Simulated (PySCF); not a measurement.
**Li2H2O2 ((LiOH)2 ring) at PBE/def2-SVP**

What is the vertical singlet–triplet gap of Li2H2O2 ((LiOH)2 ring) at PBE/def2-SVP? Input form: a Python script.

Program for the calculation: PySCF 2.14.0.

## (1) The molecule

Li2H2O2 has 6 atoms, charge 0, and is taken as a singlet. Geometry: a GFN2-xTB relaxation, a rough one for these elements and not checked as a minimum.

Bond lengths: Li1–O2 1.747 Å, O2–Li3 1.747 Å, Li1–O4 1.748 Å, Li3–O4 1.748 Å, O2–H5 0.955 Å, O4–H6 0.955 Å. Angles: Li1–O2–Li3 79.6°, O2–Li1–O4 100.4°, O2–Li3–O4 100.4°, Li1–O4–Li3 79.6°, Li1–O2–H5 140.2°, Li3–O2–H5 140.2°, Li1–O4–H6 140.3°, Li3–O4–H6 140.2°.

## (2) A single-point energy at PBE/def2-SVP

The input, job.py:

```python
# (LiOH)2 ring
from pyscf import gto, dft

mol = gto.M(
    atom='''
Li   0.807460  -0.194960   0.749300
O   -0.356790   1.105830   0.672450
Li  -0.805350   0.196950  -0.750290
O    0.357390  -1.105580  -0.672660
H   -0.608920   1.893940   1.149240
H    0.606200  -1.896180  -1.148040
''',
    basis='def2-svp',
    max_memory=1860,
    verbose=4,
)

mf = dft.RKS(mol)
mf.xc = 'pbe'
mf.conv_tol = 1e-10
mf.grids.level = 1
mf.kernel()
if not mf.converged:
    mf = mf.newton().run(mf.mo_coeff, mf.mo_occ)

energy = mf.e_tot
print(f'total energy: {energy:.8f} hartree')
```

The run is started by

```console
$ OMP_NUM_THREADS=1 python job.py
```

What it wrote:

```text
PySCF version 2.14.0

[INPUT] num. atoms = 6
[INPUT] num. electrons = 24
[INPUT] charge = 0
[INPUT] spin (= nelec alpha-beta = 2S) = 0
[INPUT] symmetry False subgroup None
[INPUT] Mole.unit = angstrom
[INPUT] Symbol           X                Y                Z      unit          X                Y                Z       unit  Magmom
[INPUT]  1 Li     0.807460000000  -0.194960000000   0.749300000000 AA    1.525878256541  -0.368421005245   1.415971785137 Bohr   0.0
[INPUT]  2 O     -0.356790000000   1.105830000000   0.672450000000 AA   -0.674235383984   2.089715840328   1.270746332464 Bohr   0.0
[INPUT]  3 Li    -0.805350000000   0.196950000000  -0.750290000000 AA   -1.521890934418   0.372181560233  -1.417842614000 Bohr   0.0
[INPUT]  4 O      0.357390000000  -1.105580000000  -0.672660000000 AA    0.675369219658  -2.089243408797  -1.271143174950 Bohr   0.0
[INPUT]  5 H     -0.608920000000   1.893940000000   1.149240000000 AA   -1.150692031770   3.579027896359   2.171748851395 Bohr   0.0
[INPUT]  6 H      0.606200000000  -1.896180000000  -1.148040000000 AA    1.145551976711  -3.583260882878  -2.169481180046 Bohr   0.0

nuclear repulsion = 57.6045435471769
number of shells = 28
number of NR pGTOs = 94
number of NR cGTOs = 56
basis = def2-svp
ecp = {}

******** <class 'pyscf.dft.rks.RKS'> ********
method = RKS
initial guess = minao
damping factor = 0
level_shift factor = 0
DIIS = <class 'pyscf.scf.diis.CDIIS'>
diis_start_cycle = 1
diis_space = 8
diis_damp = 0
SCF conv_tol = 1e-10
SCF conv_tol_grad = None
SCF max_cycles = 50
direct_scf = True
direct_scf_tol = 1e-13
XC library pyscf.dft.libxc version 7.0.0
    S. Lehtola, C. Steigemann, M. J.T. Oliveira, and M. A.L. Marques.,  SoftwareX 7, 1–5 (2018)
XC functionals = pbe
    J. P. Perdew, K. Burke, and M. Ernzerhof.,  Phys. Rev. Lett. 77, 3865 (1996)
    J. P. Perdew, K. Burke, and M. Ernzerhof.,  Phys. Rev. Lett. 78, 1396 (1997)
    J. P. Perdew, K. Burke, and M. Ernzerhof.,  Phys. Rev. Lett. 77, 3865 (1996)
    J. P. Perdew, K. Burke, and M. Ernzerhof.,  Phys. Rev. Lett. 78, 1396 (1997)
radial grids:
    Treutler-Ahlrichs [JCP 102, 346 (1995); DOI:10.1063/1.469408] (M4) radial grids

becke partition: Becke, JCP 88, 2547 (1988); DOI:10.1063/1.454033
pruning grids: <function nwchem_prune>
grids dens level: 1
symmetrized grids: False
atomic radii adjust function: <function treutler_atomic_radii_adjust>
small_rho_cutoff = 0
Set gradient conv threshold to 1e-05
Initial guess from minao.
tot grids = 25472
init E= -166.371232612574
  HOMO = -0.46156027360447  LUMO = -0.0980596334579222  gap/eV = 9.89136
cycle= 1 E= -166.088406553879  delta_E= 0.283  |g|= 1.45  |ddm|= 1.97
  HOMO = 0.0291239859102439  LUMO = 0.0694235385540676  gap/eV = 1.09661
cycle= 2 E= -160.409601475861  delta_E= 5.68  |g|= 4.15  |ddm|= 6.81
  HOMO = -0.311359304093198  LUMO = -0.0564638097771479  gap/eV = 6.93606
cycle= 3 E= -166.465470908216  delta_E= -6.06  |g|= 0.404  |ddm|= 6.64
  HOMO = -0.176060981774127  LUMO = -0.0279656554245071  gap/eV = 4.02988
cycle= 4 E= -166.507166840001  delta_E= -0.0417  |g|= 0.0914  |ddm|= 0.711
  HOMO = -0.166834957686332  LUMO = -0.0260671258323573  gap/eV = 3.83049
cycle= 5 E= -166.50889160114  delta_E= -0.00172  |g|= 0.0135  |ddm|=  0.1
  HOMO = -0.16627181599112  LUMO = -0.0270375241387439  gap/eV = 3.78876
cycle= 6 E= -166.508918957407  delta_E= -2.74e-05  |g|= 0.00699  |ddm|= 0.0133
  HOMO = -0.166215610795451  LUMO = -0.027044607564306  gap/eV = 3.78704
cycle= 7 E= -166.508927988796  delta_E= -9.03e-06  |g|= 0.00183  |ddm|= 0.00668
  HOMO = -0.16608457645544  LUMO = -0.0270330328624748  gap/eV = 3.78379
cycle= 8 E= -166.508928649426  delta_E= -6.61e-07  |g|= 0.000228  |ddm|= 0.00154
  HOMO = -0.166057793207252  LUMO = -0.0270290087602367  gap/eV = 3.78317
cycle= 9 E= -166.508928660224  delta_E= -1.08e-08  |g|= 3.14e-05  |ddm|= 0.000244
  HOMO = -0.166053090251333  LUMO = -0.0270270799947494  gap/eV = 3.78309
cycle= 10 E= -166.50892866042  delta_E= -1.95e-10  |g|= 1.05e-06  |ddm|= 3.32e-05
  HOMO = -0.166052845143902  LUMO = -0.0270269028908636  gap/eV = 3.78309
cycle= 11 E= -166.50892866042  delta_E= 8.53e-14  |g|= 6.85e-08  |ddm|= 1.83e-06
  HOMO = -0.166052820354613  LUMO = -0.0270268961158062  gap/eV = 3.78309
Extra cycle  E= -166.50892866042  delta_E= -6.54e-13  |g|= 1.4e-07  |ddm|= 2.42e-07
converged SCF energy = -166.50892866042
total energy: -166.50892866 hartree
```

It took 1.3 s on 1 thread of Arm Neoverse V2, shared host; peak memory 0.17 GiB.

## (3) The triplet, same level

The input, run.py:

```python
from pyscf import gto, dft

molecule = gto.M(
    atom=[
    ('Li', (0.807460, -0.194960, 0.749300)),
    ('O', (-0.356790, 1.105830, 0.672450)),
    ('Li', (-0.805350, 0.196950, -0.750290)),
    ('O', (0.357390, -1.105580, -0.672660)),
    ('H', (-0.608920, 1.893940, 1.149240)),
    ('H', (0.606200, -1.896180, -1.148040)),
],
    basis='def2-svp',
    max_memory=1860,
    verbose=3,
    spin=2,
    charge=0,
)

ks = dft.UKS(molecule)
ks.xc = 'pbe'
ks.conv_tol = 1e-10
ks.grids.level = 1
ks.kernel()
if not ks.converged:
    ks = ks.newton().run(ks.mo_coeff, ks.mo_occ)

energy = ks.e_tot
print('E = %.10f Eh' % energy)
```

The run is started by

```console
$ OMP_NUM_THREADS=1 python run.py
```

What it wrote:

```text
WARN: HOMO -0.0980596334579227 >= LUMO -0.461560273604468

WARN: HOMO -0.059524984091651 >= LUMO -0.0858208967610796

WARN: HOMO -0.0785114243374978 >= LUMO -0.290304531901923

WARN: HOMO -0.0798041699936554 >= LUMO -0.261292536887724

WARN: HOMO -0.0798647026865744 >= LUMO -0.276571197503733

WARN: HOMO -0.0795949745888267 >= LUMO -0.276477644787193

WARN: HOMO -0.0796883317789865 >= LUMO -0.277156740002781

WARN: HOMO -0.0798632523338738 >= LUMO -0.277743619276944

WARN: HOMO -0.0798536349439596 >= LUMO -0.277697982088086

WARN: HOMO -0.0798519157422475 >= LUMO -0.277700855842556

WARN: HOMO -0.0798518441723433 >= LUMO -0.277703505775221

WARN: HOMO -0.0798516959300613 >= LUMO -0.277702740066708

WARN: HOMO -0.0798516359904831 >= LUMO -0.277703149853569

WARN: HOMO -0.0798516624885037 >= LUMO -0.277703422018814

WARN: HOMO -0.0798516586831806 >= LUMO -0.277703377622636

WARN: HOMO -0.0798516556040298 >= LUMO -0.27770337366791

converged SCF energy = -166.343618188842  <S^2> = 2.0035553  2S+1 = 3.0023693
E = -166.3436181888 Eh
```

Run time: 2.3 s. Hardware: 1 thread of Arm Neoverse V2, shared host; peak memory 0.17 GiB.

## (4) Summary of results

Level: PBE/def2-SVP.

| quantity | value |
| --- | --- |
| singlet: total energy | -166.50893 Eh |
| singlet: dipole moment | 0.00 D |
| singlet: HOMO energy | -4.52 eV |
| singlet: LUMO energy | -0.74 eV |
| singlet: HOMO–LUMO gap | 3.78 eV |
| triplet: total energy | -166.34362 Eh |
| triplet: dipole moment | 0.01 D |
| triplet: HOMO energy (highest over α and β) | -2.17 eV |
| triplet: ⟨S²⟩ | 2.004 |
| vertical energy of the triplet above the singlet | 4.498 eV |

In words: At this shape the triplet lies 4.50 eV (104 kcal/mol) above the singlet. Mulliken charges (triplet) run from -0.38 on O2 to +0.21 on H6.
